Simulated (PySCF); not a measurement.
# Si3NH9: electronic excitations and core binding energies

What electronic excitations and core binding energies should Si3NH9 (`[SiH3]N([SiH3])[SiH3]`) show?

Programs: PySCF 2.14.0, with density-fitted response routines of our own. Each step states its level of theory. These are calculated values for one molecule in the gas phase, unless marked as measured. Atoms are numbered from 0 throughout.

### Step 1. The starting structure

13 atoms, charge 0, multiplicity 1; geometry from: GFN2-xTB.

Bonds of the start (Å): Si0–N1 1.74, N1–Si2 1.74, N1–Si3 1.74, Si0–H4 1.46, Si0–H5 1.47, Si0–H6 1.46, Si2–H7 1.46, Si2–H8 1.46, Si2–H9 1.47, Si3–H10 1.47, Si3–H11 1.46, Si3–H12 1.46.

### Step 2. TDDFT and polarisability: PBE0/def2-SVPD

What the job is given:

```
{"job": {"kind": "uv", "xc": "PBE0", "basis": "def2-SVPD", "nstates": 8, "ntriplets": 3}, "charge": 0, "multiplicity": 1}
Si     0.290597     1.650175     0.548625
N      0.027366     0.035999    -0.057878
Si    -1.601950    -0.507489    -0.361634
Si     1.315162    -1.136361     0.042857
H     -0.672072     2.531625    -0.108719
H      0.101217     1.689450     2.003512
H      1.660617     2.030229     0.210157
H     -2.348400     0.619530    -0.916547
H     -1.528882    -1.606536    -1.321894
H     -2.230104    -0.965902     0.883032
H      1.355627    -1.739766     1.380068
H      1.057285    -2.162196    -0.965196
H      2.569148    -0.438270    -0.232702
```

Level: TDDFT PBE0/def2-SVPD, vertical, gas phase, core orbitals frozen in the response.

**Question.** This job is followed by: delta-SCF UKS SCAN, pcX-2 on the ionised atom, pcseg-1 elsewhere, spin-free X2C. Predict these results of the whole session: lowest singlet (PBE0/def2-SVPD); brightest single state of those computed; lowest triplet; Si1s binding energies, SCAN/pcX-2; Si2p binding energies, SCAN/pcX-2; N1s binding energies, SCAN/pcX-2.

As calculated:

| quantity | value |
| --- | --- |
| lowest singlet (PBE0/def2-SVPD) | 5.86 eV (212 nm), f = 0.000 |
| brightest single state of those computed | state 4, 7.06 eV, f = 0.061 |
| lowest triplet | 5.56 eV |
| Si1s binding energies, SCAN/pcX-2 | Si0 1846.81 eV |
| Si2p binding energies, SCAN/pcX-2 | Si0 107.22 eV |
| N1s binding energies, SCAN/pcX-2 | N1 403.73 eV |

What this shows: The first singlet state (HOMO→LUMO 0.99) lies at 5.86 eV and is dark; of the 8 states computed, the strongest absorption comes from state 4 at 7.06 eV. The lowest triplet lies 0.30 eV below the lowest singlet (triplets in Tamm-Dancoff, singlets in full TDDFT). At SCAN/pcX-2, against 2 measured binding energies, the mean signed error is -0.21 eV.

**Sources of the measured values.**

From Beach, A photoelectron spectroscopic study of bonding in inorganic and organometallic compounds, PhD thesis, LBL 1985, for the gas: N1s binding energy of N1 403.91 eV; Si2p binding energy of Si0 107.47 eV.

Two timed runs behind this (inputs of 13 atoms) took 15 s of wall time each, on one thread (processor not recorded). Among them: TDDFT PBE0/def2-SVPD, 15 s.
